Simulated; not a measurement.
**Ca3GeN: a strain scan**

Aim: for Ca3GeN, strain the cell along the Voigt pattern (1, 0, 0, 0, 0, 0).

Method: DFT PBEsol, scalar-relativistic, plane waves, PAW.

## Step 1: The starting structure

The structure is cubic, space group Pm-3m (No. 221). The conventional cell has a = 4.757 Å, b = 4.757 Å, c = 4.757 Å, α = 90.00°, β = 90.00°, γ = 90.00°. Ca (site symmetry 4/mmm) is surrounded by 2 N at 2.38 Å. Ge (site symmetry m-3m) is surrounded by 12 Ca at 3.36 Å. N (site symmetry m-3m) is surrounded by 6 Ca at 2.38 Å.

Structure file:

```cif
data_structure
_symmetry_space_group_name_H-M 'P 1'
_symmetry_Int_Tables_number 1
_cell_length_a 4.7573
_cell_length_b 4.7573
_cell_length_c 4.7573
_cell_angle_alpha 90.000
_cell_angle_beta 90.000
_cell_angle_gamma 90.000
_cell_volume 107.67
loop_
_atom_site_label
_atom_site_type_symbol
_atom_site_fract_x
_atom_site_fract_y
_atom_site_fract_z
_atom_site_occupancy
Ca1 Ca 0.00000 0.50000 0.50000 1
Ca2 Ca 0.50000 0.00000 0.50000 1
Ca3 Ca 0.50000 0.50000 0.00000 1
Ge1 Ge 0.00000 0.00000 0.00000 1
N1 N 0.50000 0.50000 0.50000 1
```

The structure comes from the Crystallography Open Database.

## Step 2: A first look at the start

input.yaml reads:

```yaml
crystal:
  lattice:
    - [4.7573, 0.0, 0.0]
    - [0.0, 4.7573, 0.0]
    - [0.0, 0.0, 4.7573]
  atoms:
    - { symbol: Ca, position: [0.0, 0.5, 0.5] }
    - { symbol: Ca, position: [0.5, 0.0, 0.5] }
    - { symbol: Ca, position: [0.5, 0.5, 0.0] }
    - { symbol: Ge, position: [0.0, 0.0, 0.0] }
    - { symbol: "N", position: [0.5, 0.5, 0.5] }
basis:
  ecutwfc: 420
kpoints:
  mp_grid: { grid: [4, 4, 4] }
hamiltonian:
  xc: pbesol
scf:
  occupations: { method: gaussian, width: 0.1 }
output:
  forces: true
  stress: true
  eigenvalues: true
```

Log:

```text
Warning: RAYON_NUM_THREADS=1 ignored (pool sized by the plan → 1); use --threads N
Engine: dft, aarch64-unknown-linux-gnu
Pseudopotentials: kind: paw
Pseudopotential: Ca, paw, valence charge 10, recommended cutoff 420 eV (normal), Ca.paw
Pseudopotential: Ge, paw, valence charge 14, recommended cutoff 420 eV (normal), Ge.paw
Pseudopotential: N, paw, valence charge 5, recommended cutoff 420 eV (normal), N.paw
Functional definition: PBEsol
  exchange = pbesol_x
  correlation = pbesol_c
Crystal: 5 atoms, lattice volume = 107.667 Å³
Basis set: ecut = 420 eV, 2103 PW (Γ), exchange–correlation on 64×64×64 points (8 copies of the dense FFT grid, shifted against one another)
Bands: 30, of which v1, the nominal top of the filled ones, is band 25 counted from 1 (24 counted from 0)
Symmetry: 48 space group operations
Space group: Pm-3m (ITA 221), of the structure as read, at distance tolerance 4.8e-5 Å
k-points: 10 of 64
Non-local potential: Ca, projectors of the file, l = 0: 3, l = 1: 2, l = 2: 2
Non-local potential: Ge, projectors of the file, l = 0: 2, l = 1: 2, l = 2: 3, l = 3: 1
Non-local potential: N, projectors of the file, l = 0: 2, l = 1: 2, l = 2: 1
PAW form: soft (Blöchl's): semilocal exchange-correlation on the pseudo side does not see the compensation charge
PAW frozen core: Ca, regenerated for the run's functional, and the local potential with it (the file was generated under x = pbe(κ = 0.804, μ = 0.2195149727645171), c = pbe(β = 0.06672455060314922))
PAW frozen core: Ge, regenerated for the run's functional, and the local potential with it (the file was generated under x = pbe(κ = 0.804, μ = 0.2195149727645171), c = pbe(β = 0.06672455060314922))
PAW frozen core: N, regenerated for the run's functional, and the local potential with it (the file was generated under x = pbe(κ = 0.804, μ = 0.2195149727645171), c = pbe(β = 0.06672455060314922))
PAW one-centre angular grid: Ca, 110 points (default); XC on 64 Gauss nodes
PAW one-centre angular grid: Ge, 590 points (default); XC on 64 Gauss nodes
PAW one-centre angular grid: N, 110 points (default); XC on 64 Gauss nodes
Initial density: superposition of atomic densities (neutral atoms: chi_scale 0, normalization atom), corrected by the library's trained network
Initial wavefunctions: pseudopotential atomic-orbital guess
Functional: x = pbesol(κ = 0.804, μ = 0.12345679012345678), c = pbesol(β = 0.046)
SCF iter   1: F=—  HF=-10017.251451 eV  |F-HF|=—  |Δ(HF+E_count)|=         —  Δρ=7.06e-3  dr2=6.50e-2  ethr=1.77e-3  ⟨swp⟩=7.5  Hψ=1344  notcnv=0
preconditioner: auto → Kerker (q_TF=auto, 2.393 Å⁻¹)  [metal: Δε(μ)=0.076 eV  Ē_g=18.121 eV  σ=0.100 eV  W_gap=0.37  n_scr=26 (ndim 8)  ℏωp=23.5 eV  f_vac=0.000  D(μ)=2.92/eV (n_scr^D=18)]
SCF iter   2: F=—  HF=-10017.239805 eV  |F-HF|=—  |Δ(HF+E_count)|=   1.16e-2  Δρ=2.13e-3  dr2=6.04e-3  ethr=1.33e-4  ⟨swp⟩=2.0  Hψ=461  notcnv=0
SCF iter   3: F=—  HF=-10017.239047 eV  |F-HF|=—  |Δ(HF+E_count)|=   7.58e-4  Δρ=1.13e-3  dr2=1.91e-3  ethr=1.23e-5  ⟨swp⟩=2.0  Hψ=353  notcnv=0
SCF iter   4: F=—  HF=-10017.238765 eV  |F-HF|=—  |Δ(HF+E_count)|=   2.82e-4  Δρ=3.07e-4  dr2=1.39e-4  ethr=3.90e-6  ⟨swp⟩=2.3  Hψ=410  notcnv=0
SCF iter   5: F=—  HF=-10017.238760 eV  |F-HF|=—  |Δ(HF+E_count)|=   5.24e-6  Δρ=9.03e-5  dr2=8.84e-6  ethr=2.83e-7  ⟨swp⟩=2.0  Hψ=499  notcnv=0
SCF iter   6: F=—  HF=-10017.238836 eV  |F-HF|=—  |Δ(HF+E_count)|=   7.67e-5  Δρ=4.10e-5  dr2=2.00e-6  ethr=1.80e-8  ⟨swp⟩=2.1  Hψ=501  notcnv=0
SCF iter   7: F=—  HF=-10017.238837 eV  |F-HF|=—  |Δ(HF+E_count)|=   4.17e-7  Δρ=8.14e-6  dr2=1.45e-7  ethr=4.08e-9  ⟨swp⟩=2.5  Hψ=494  notcnv=0
SCF iter   8: F=-10017.238837 eV  HF=-10017.238837 eV  |F-HF|=8.55e-9  |Δ(HF+E_count)|=   1.66e-8  Δρ=2.33e-6  dr2=1.49e-8  ethr=2.04e-10  ⟨swp⟩=7.9  Hψ=1167  notcnv=0
SCF 1 converged in 8 iterations: F = -10017.238837 eV  dr2 = 1.49e-8
SCF converged after 8 iterations
Free energy (F): -10017.238837 eV
Harris-Foulkes:  -10017.238837 eV  (|F-HF|=8.55e-9)
Internal energy: -10017.224781 eV  (E = F + TS)
E sigma→0 (E₀):  -10017.231809 eV
Entropy (-TS):   -0.014056 eV (-2.811 meV/atom)
Fermi energy:    7.560557 eV
--- Per-component energies (eV) ---
  E_band       = -518.009811
  E_kinetic    = 1077.592923
  E_local      = -4685.438599  (includes V_loc(G=0)·N_el)
  E_nonlocal   = 658.686577
  E_hartree    = 1804.740645
  E_xc         = -543.148229
  E_vxc        = -653.308649  (∫ρ·V_xc dr)
  E_paw        = -4610.787007  (= ΣΔE_a)
  E_vpaw       = -525.025151  (= ΣTr[D̂ρ^β])
  E_aug_tail   = 0.000341  (compensation charges beyond the density's cutoff)
  E_ewald      = -3720.173849
  E_core_change = 1.302418  (= ΣΔE_core)
  E_smearing   = -0.014056  (= −TS)
  E_closure    = 0.000000  (closes the sum)
  Σ components = -10017.238837   (vs F -10017.238837, Δ=0.00e0)
--- Forces (eV/Å), atoms counted from 1 ---
  atom   1  Ca     0.00000000    -0.00000000    -0.00000000
  atom   2  Ca     0.00000000    -0.00000000    -0.00000000
  atom   3  Ca     0.00000000    -0.00000000    -0.00000000
  atom   4  Ge    -0.00000000    -0.00000000     0.00000000
  atom   5  N      0.00000000    -0.00000000     0.00000000
  max |Σ_I F_I| component: 1.31e-28 eV/Å
--- Stress (GPa, compression-positive) ---
       -0.088221      -0.000000       0.000000
        0.000000      -0.088221       0.000000
        0.000000       0.000000      -0.088221
  P = ⅓ Tr σ = -0.0882 GPa (-0.882 kbar)
--- Band table (eV; the first three rows and the last of 10) ---
  k-point 0: bands = ["-31.9286", "-31.8238", "-31.8238", "-15.6316", "-15.6316", "-15.6316", "-15.6283", "-15.6283", "-13.2701", "-13.2701", "-13.2701", "-13.0530", "-13.0530", "-13.0530", "-12.7689", "-12.7689", "-12.7689", "-4.3712", "0.1368", "6.9401", "6.9401", "6.9401", "8.6826", "8.6826", "8.6826", "8.7203", "8.7203", "9.7366", "9.7366", "9.7366"]
  k-point 1: bands = ["-31.9152", "-31.8370", "-31.8236", "-15.6323", "-15.6323", "-15.6316", "-15.6288", "-15.6280", "-13.2339", "-13.2339", "-13.2297", "-13.0662", "-13.0662", "-13.0577", "-12.8567", "-12.7920", "-12.7920", "-4.1634", "0.3162", "6.0863", "6.8541", "6.9088", "6.9088", "7.9667", "7.9667", "9.1718", "9.7419", "9.9621", "10.9400", "10.9400"]
  k-point 2: bands = ["-31.8936", "-31.8583", "-31.8235", "-15.6330", "-15.6330", "-15.6316", "-15.6292", "-15.6276", "-13.1806", "-13.1806", "-13.1555", "-13.0953", "-13.0953", "-13.0624", "-12.9774", "-12.8162", "-12.8162", "-3.9434", "0.5185", "5.4778", "5.8841", "6.8937", "6.8937", "7.5675", "7.5675", "9.8358", "10.3007", "10.8121", "11.3821", "11.6605"]
  k-point 9: bands = ["-31.8575", "-31.8575", "-31.8575", "-15.6318", "-15.6318", "-15.6318", "-15.6272", "-15.6272", "-13.5178", "-13.2907", "-13.2907", "-13.2907", "-12.9146", "-12.9146", "-12.9146", "-12.6734", "-12.6734", "-3.1559", "0.7455", "5.2161", "5.2161", "5.2161", "6.8677", "6.8677", "6.8677", "10.4060", "10.4060", "10.4060", "11.7330", "11.7330"]
```

It took 2.7 s on 1 thread of an Arm CPU, shared host; peak memory 0.33 GiB.

No relaxation comes first: the listed cell is the starting point.

## Step 3: The undisturbed cell

input.yaml, as its differences from that of step 2:

```diff
@@ -14,3 +14,3 @@
 kpoints:
-  mp_grid: { grid: [4, 4, 4] }
+  mp_grid: { grid: [10, 10, 10] }
 hamiltonian:
@@ -18,3 +18,3 @@
 scf:
-  occupations: { method: gaussian, width: 0.1 }
+  occupations: { method: gaussian, width: 0.15 }
 output:
```

Log:

```text
Warning: RAYON_NUM_THREADS=1 ignored (pool sized by the plan → 1); use --threads N
[... 8 set-up lines as earlier in the session ...]
Crystal: 5 atoms, lattice volume = 107.667 Å³
Basis set: ecut = 420 eV, 2103 PW (Γ), exchange–correlation on 64×64×64 points (8 copies of the dense FFT grid, shifted against one another)
Bands: 30, of which v1, the nominal top of the filled ones, is band 25 counted from 1 (24 counted from 0)
[... 2 set-up lines as earlier in the session ...]
k-points: 56 of 1000
[... 13 set-up lines as earlier in the session ...]
SCF iter   1: F=—  HF=-10017.225012 eV  |F-HF|=—  |Δ(HF+E_count)|=         —  Δρ=9.59e-3  dr2=1.51e-1  ethr=1.77e-3  ⟨swp⟩=7.9  Hψ=7538  notcnv=0
preconditioner: auto → Kerker (q_TF=auto, 2.393 Å⁻¹)  [metal: Δε(μ)=0.006 eV  Ē_g=18.102 eV  σ=0.150 eV  W_gap=0.02  n_scr=26 (ndim 8)  ℏωp=23.5 eV  f_vac=0.000  D(μ)=3.79/eV (n_scr^D=26)]
SCF iter   2: F=—  HF=-10017.204753 eV  |F-HF|=—  |Δ(HF+E_count)|=   2.03e-2  Δρ=3.64e-3  dr2=2.58e-2  ethr=3.07e-4  ⟨swp⟩=2.0  Hψ=2269  notcnv=0  defer=1
SCF iter   3: F=—  HF=-10017.201002 eV  |F-HF|=—  |Δ(HF+E_count)|=   3.75e-3  Δρ=6.96e-4  dr2=6.86e-4  ethr=5.27e-5  ⟨swp⟩=2.0  Hψ=1970  notcnv=0  defer=9
SCF iter   4: F=—  HF=-10017.200921 eV  |F-HF|=—  |Δ(HF+E_count)|=   8.12e-5  Δρ=3.00e-4  dr2=1.97e-4  ethr=1.40e-6  ⟨swp⟩=2.1  Hψ=2808  notcnv=0  defer=6
SCF iter   5: F=—  HF=-10017.200858 eV  |F-HF|=—  |Δ(HF+E_count)|=   6.28e-5  Δρ=1.32e-4  dr2=2.97e-5  ethr=4.01e-7  ⟨swp⟩=2.0  Hψ=2825  notcnv=0  defer=6
SCF iter   6: F=—  HF=-10017.200937 eV  |F-HF|=—  |Δ(HF+E_count)|=   7.94e-5  Δρ=6.28e-5  dr2=5.11e-6  ethr=6.07e-8  ⟨swp⟩=2.0  Hψ=2062  notcnv=0  defer=6
SCF iter   7: F=—  HF=-10017.200937 eV  |F-HF|=—  |Δ(HF+E_count)|=   7.06e-7  Δρ=9.94e-6  dr2=1.01e-7  ethr=1.04e-8  ⟨swp⟩=2.0  Hψ=1996  notcnv=0  defer=6
SCF iter   8: F=-10017.200937 eV  HF=-10017.200937 eV  |F-HF|=6.48e-9  |Δ(HF+E_count)|=   2.08e-8  Δρ=3.27e-6  dr2=1.70e-8  ethr=2.04e-10  ⟨swp⟩=8.4  Hψ=6845  notcnv=0
SCF 1 converged in 8 iterations: F = -10017.200937 eV  dr2 = 1.70e-8
SCF converged after 8 iterations
Free energy (F): -10017.200937 eV
Harris-Foulkes:  -10017.200937 eV  (|F-HF|=6.48e-9)
Internal energy: -10017.156482 eV  (E = F + TS)
E sigma→0 (E₀):  -10017.178709 eV
Entropy (-TS):   -0.044455 eV (-8.891 meV/atom)
Fermi energy:    7.572476 eV
--- Per-component energies (eV) ---
  E_band       = -517.962129
  E_kinetic    = 1077.603862
  E_local      = -4685.474404  (includes V_loc(G=0)·N_el)
  E_nonlocal   = 658.772910
  E_hartree    = 1804.775056
  E_xc         = -543.121060
  E_vxc        = -653.275552  (∫ρ·V_xc dr)
  E_paw        = -4610.841754  (= ΣΔE_a)
  E_vpaw       = -525.137748  (= ΣTr[D̂ρ^β])
  E_aug_tail   = 0.000341  (compensation charges beyond the density's cutoff)
  E_ewald      = -3720.173849
  E_core_change = 1.302418  (= ΣΔE_core)
  E_smearing   = -0.044455  (= −TS)
  E_closure    = -0.000000  (closes the sum)
  Σ components = -10017.200937   (vs F -10017.200937, Δ=0.00e0)
--- Forces (eV/Å), atoms counted from 1 ---
  atom   1  Ca     0.00000000    -0.00000000     0.00000000
  atom   2  Ca     0.00000000    -0.00000000     0.00000000
  atom   3  Ca     0.00000000     0.00000000    -0.00000000
  atom   4  Ge    -0.00000000    -0.00000000    -0.00000000
  atom   5  N      0.00000000    -0.00000000     0.00000000
  max |Σ_I F_I| component: 1.32e-28 eV/Å
--- Stress (GPa, compression-positive) ---
       -0.080154      -0.000000       0.000000
       -0.000000      -0.080154       0.000000
        0.000000       0.000000      -0.080154
  P = ⅓ Tr σ = -0.0802 GPa (-0.802 kbar)
--- Band table (eV; the first three rows and the last of 56) ---
  k-point 0: bands = ["-31.9407", "-31.8358", "-31.8358", "-15.5703", "-15.5703", "-15.5703", "-15.5674", "-15.5674", "-13.2816", "-13.2816", "-13.2816", "-13.0607", "-13.0607", "-13.0607", "-12.7863", "-12.7863", "-12.7863", "-4.4518", "0.1747", "6.8915", "6.8915", "6.8915", "8.6885", "8.6885", "8.6885", "8.7281", "8.7281", "9.7258", "9.7258", "9.7258"]
  k-point 1: bands = ["-31.9384", "-31.8381", "-31.8358", "-15.5705", "-15.5705", "-15.5703", "-15.5675", "-15.5674", "-13.2753", "-13.2753", "-13.2750", "-13.0626", "-13.0626", "-13.0616", "-12.8021", "-12.7907", "-12.7907", "-4.4129", "0.2077", "6.7083", "6.8837", "6.8837", "7.9742", "8.4787", "8.4787", "8.8052", "9.1687", "9.7639", "10.0172", "10.0172"]
  k-point 2: bands = ["-31.9319", "-31.8445", "-31.8357", "-15.5708", "-15.5708", "-15.5703", "-15.5677", "-15.5672", "-13.2574", "-13.2574", "-13.2552", "-13.0689", "-13.0689", "-13.0639", "-12.8458", "-12.8023", "-12.8023", "-4.3094", "0.2974", "6.2919", "6.8647", "6.8647", "7.1873", "8.1343", "8.1343", "9.0260", "9.5424", "9.8734", "10.6000", "10.6000"]
  k-point 55: bands = ["-31.8695", "-31.8695", "-31.8695", "-15.5705", "-15.5705", "-15.5705", "-15.5663", "-15.5663", "-13.5420", "-13.2982", "-13.2982", "-13.2982", "-12.9223", "-12.9223", "-12.9223", "-12.6941", "-12.6941", "-3.2371", "0.7888", "5.1592", "5.1592", "5.1592", "6.8935", "6.8935", "6.8935", "10.3942", "10.3942", "10.3942", "11.7271", "11.7271"]
```

It took 12 s on 1 thread of an Arm CPU, shared host; peak memory 0.42 GiB.

Reference values: F = -10017.2009 eV; pressure -0.08 GPa; largest force 0.000 eV/Å; gap on the mesh none (metal).

## Step 4: Setting up a strain scan

The cell is strained by ε times the Voigt pattern (1, 0, 0, 0, 0, 0) (xx, yy, zz, yz, xz, xy; engineering shear), with fractional coordinates fixed (clamped ions). The stress on the pattern is the sum of the stress components weighted by it, tension positive.

## Step 5: Point ε = -0.1000

input.yaml, as its differences from that of step 3:

```diff
@@ -2,3 +2,3 @@
   lattice:
-    - [4.7573, 0.0, 0.0]
+    - [4.28157, 0.0, 0.0]
     - [0.0, 4.7573, 0.0]
```

Log:

```text
Warning: RAYON_NUM_THREADS=1 ignored (pool sized by the plan → 1); use --threads N
[... 8 set-up lines as earlier in the session ...]
Crystal: 5 atoms, lattice volume = 96.900 Å³
Basis set: ecut = 420 eV, 1903 PW (Γ), exchange–correlation on 60×64×64 points (8 copies of the dense FFT grid, shifted against one another)
Bands: 30, of which v1, the nominal top of the filled ones, is band 25 counted from 1 (24 counted from 0)
Symmetry: 16 space group operations
Space group: P4/mmm (ITA 123), of the structure as read, at distance tolerance 4.6e-5 Å
k-points: 126 of 1000
[... 13 set-up lines as earlier in the session ...]
SCF iter   1: F=—  HF=-10016.744679 eV  |F-HF|=—  |Δ(HF+E_count)|=         —  Δρ=1.33e-2  dr2=3.00e-1  ethr=1.77e-3  ⟨swp⟩=7.9  Hψ=17135  notcnv=0
preconditioner: auto → Kerker (q_TF=auto, 2.435 Å⁻¹)  [metal: Δε(μ)=0.006 eV  Ē_g=18.121 eV  σ=0.150 eV  W_gap=0.02  n_scr=26 (ndim 8)  ℏωp=24.7 eV  f_vac=0.000  D(μ)=2.76/eV (n_scr^D=18)]
SCF iter   2: F=—  HF=-10016.715512 eV  |F-HF|=—  |Δ(HF+E_count)|=   2.92e-2  Δρ=5.58e-3  dr2=5.58e-2  ethr=6.13e-4  ⟨swp⟩=1.0  Hψ=4788  notcnv=0  defer=1
SCF iter   3: F=—  HF=-10016.708348 eV  |F-HF|=—  |Δ(HF+E_count)|=   7.16e-3  Δρ=1.23e-3  dr2=1.83e-3  ethr=1.14e-4  ⟨swp⟩=2.0  Hψ=4105  notcnv=0  defer=6
SCF iter   4: F=—  HF=-10016.708036 eV  |F-HF|=—  |Δ(HF+E_count)|=   3.11e-4  Δρ=3.41e-4  dr2=2.12e-4  ethr=3.74e-6  ⟨swp⟩=2.1  Hψ=6212  notcnv=0  defer=6
SCF iter   5: F=—  HF=-10016.707968 eV  |F-HF|=—  |Δ(HF+E_count)|=   6.86e-5  Δρ=1.49e-4  dr2=3.61e-5  ethr=4.33e-7  ⟨swp⟩=2.0  Hψ=6330  notcnv=0  defer=6
SCF iter   6: F=—  HF=-10016.708065 eV  |F-HF|=—  |Δ(HF+E_count)|=   9.74e-5  Δρ=6.22e-5  dr2=5.11e-6  ethr=7.37e-8  ⟨swp⟩=2.0  Hψ=6299  notcnv=0  defer=6
SCF iter   7: F=—  HF=-10016.708064 eV  |F-HF|=—  |Δ(HF+E_count)|=   7.69e-7  Δρ=1.41e-5  dr2=2.62e-7  ethr=1.04e-8  ⟨swp⟩=2.7  Hψ=6058  notcnv=0  defer=6
SCF iter   8: F=-10016.708064 eV  HF=-10016.708064 eV  |F-HF|=6.63e-9  |Δ(HF+E_count)|=   1.95e-8  Δρ=3.58e-6  dr2=1.88e-8  ethr=2.04e-10  ⟨swp⟩=8.3  Hψ=14773  notcnv=0
SCF 1 converged in 8 iterations: F = -10016.708064 eV  dr2 = 1.88e-8
SCF converged after 8 iterations
Free energy (F): -10016.708064 eV
Harris-Foulkes:  -10016.708064 eV  (|F-HF|=6.63e-9)
Internal energy: -10016.680290 eV  (E = F + TS)
E sigma→0 (E₀):  -10016.694177 eV
Entropy (-TS):   -0.027774 eV (-5.555 meV/atom)
Fermi energy:    8.697520 eV
--- Per-component energies (eV) ---
  E_band       = -456.280252
  E_kinetic    = 1087.592065
  E_local      = -4496.320841  (includes V_loc(G=0)·N_el)
  E_nonlocal   = 660.497266
  E_hartree    = 1738.129169
  E_xc         = -546.522107
  E_vxc        = -657.837848  (∫ρ·V_xc dr)
  E_paw        = -4611.845375  (= ΣΔE_a)
  E_vpaw       = -526.470938  (= ΣTr[D̂ρ^β])
  E_aug_tail   = 0.000345  (compensation charges beyond the density's cutoff)
  E_ewald      = -3849.513229
  E_core_change = 1.302418  (= ΣΔE_core)
  E_smearing   = -0.027774  (= −TS)
  E_closure    = 0.000000  (closes the sum)
  Σ components = -10016.708064   (vs F -10016.708064, Δ=0.00e0)
--- Forces (eV/Å), atoms counted from 1 ---
  atom   1  Ca     0.00000000     0.00000000     0.00000000
  atom   2  Ca     0.00000000     0.00000000     0.00000000
  atom   3  Ca     0.00000000     0.00000000     0.00000000
  atom   4  Ge    -0.00000000     0.00000000     0.00000000
  atom   5  N      0.00000000     0.00000000     0.00000000
  max |Σ_I F_I| component: 5.32e-30 eV/Å
--- Stress (GPa, compression-positive) ---
       16.488860      -0.000000       0.000000
       -0.000000       4.442598       0.000000
        0.000000       0.000000       4.442598
  P = ⅓ Tr σ = 8.4580 GPa (84.580 kbar)
--- Band table (eV; the first three rows and the last of 126) ---
  k-point 0: bands = ["-30.6718", "-30.5875", "-29.9961", "-14.3658", "-14.3532", "-14.3532", "-14.2940", "-14.2935", "-12.0382", "-12.0382", "-12.0291", "-11.8249", "-11.6841", "-11.6841", "-11.1742", "-11.1742", "-11.1480", "-3.6590", "1.0783", "7.8177", "7.8177", "8.8166", "9.6890", "9.7519", "9.7519", "9.8017", "10.3439", "10.5317", "10.9635", "10.9635"]
  k-point 1: bands = ["-30.6694", "-30.5892", "-29.9967", "-14.3659", "-14.3534", "-14.3532", "-14.2940", "-14.2937", "-12.0297", "-12.0296", "-12.0222", "-11.8268", "-11.6928", "-11.6897", "-11.1888", "-11.1740", "-11.1532", "-3.6194", "1.1148", "7.6440", "7.8120", "8.8023", "8.9899", "9.4742", "9.8304", "10.0745", "10.3622", "10.9042", "10.9990", "11.3104"]
  k-point 2: bands = ["-30.6628", "-30.5943", "-29.9982", "-14.3661", "-14.3541", "-14.3532", "-14.2941", "-14.2940", "-12.0051", "-12.0044", "-12.0030", "-11.8331", "-11.7179", "-11.7074", "-11.2271", "-11.1735", "-11.1671", "-3.5145", "1.2143", "7.2466", "7.7982", "8.2044", "8.7671", "9.0808", "9.7071", "10.0600", "10.8693", "11.1001", "11.5763", "11.9090"]
  k-point 125: bands = ["-30.6209", "-30.6209", "-30.0046", "-14.3626", "-14.3536", "-14.3536", "-14.2936", "-14.2930", "-12.4935", "-12.0461", "-12.0251", "-12.0251", "-11.6538", "-11.4997", "-11.1948", "-11.1948", "-11.0367", "-1.8160", "1.8297", "5.9214", "5.9214", "6.1091", "7.8284", "8.1893", "8.1893", "11.0068", "11.8061", "11.8061", "12.5942", "13.4340"]
```

Run time: 24 s. Hardware: 1 thread of an Arm CPU, shared host; peak memory 0.51 GiB.

(Part 1 of 2 ends here.)

Hardware used for the timed runs behind this: one thread of Arm Neoverse V1 (where recorded). Some machines were shared, and the program was a development build.
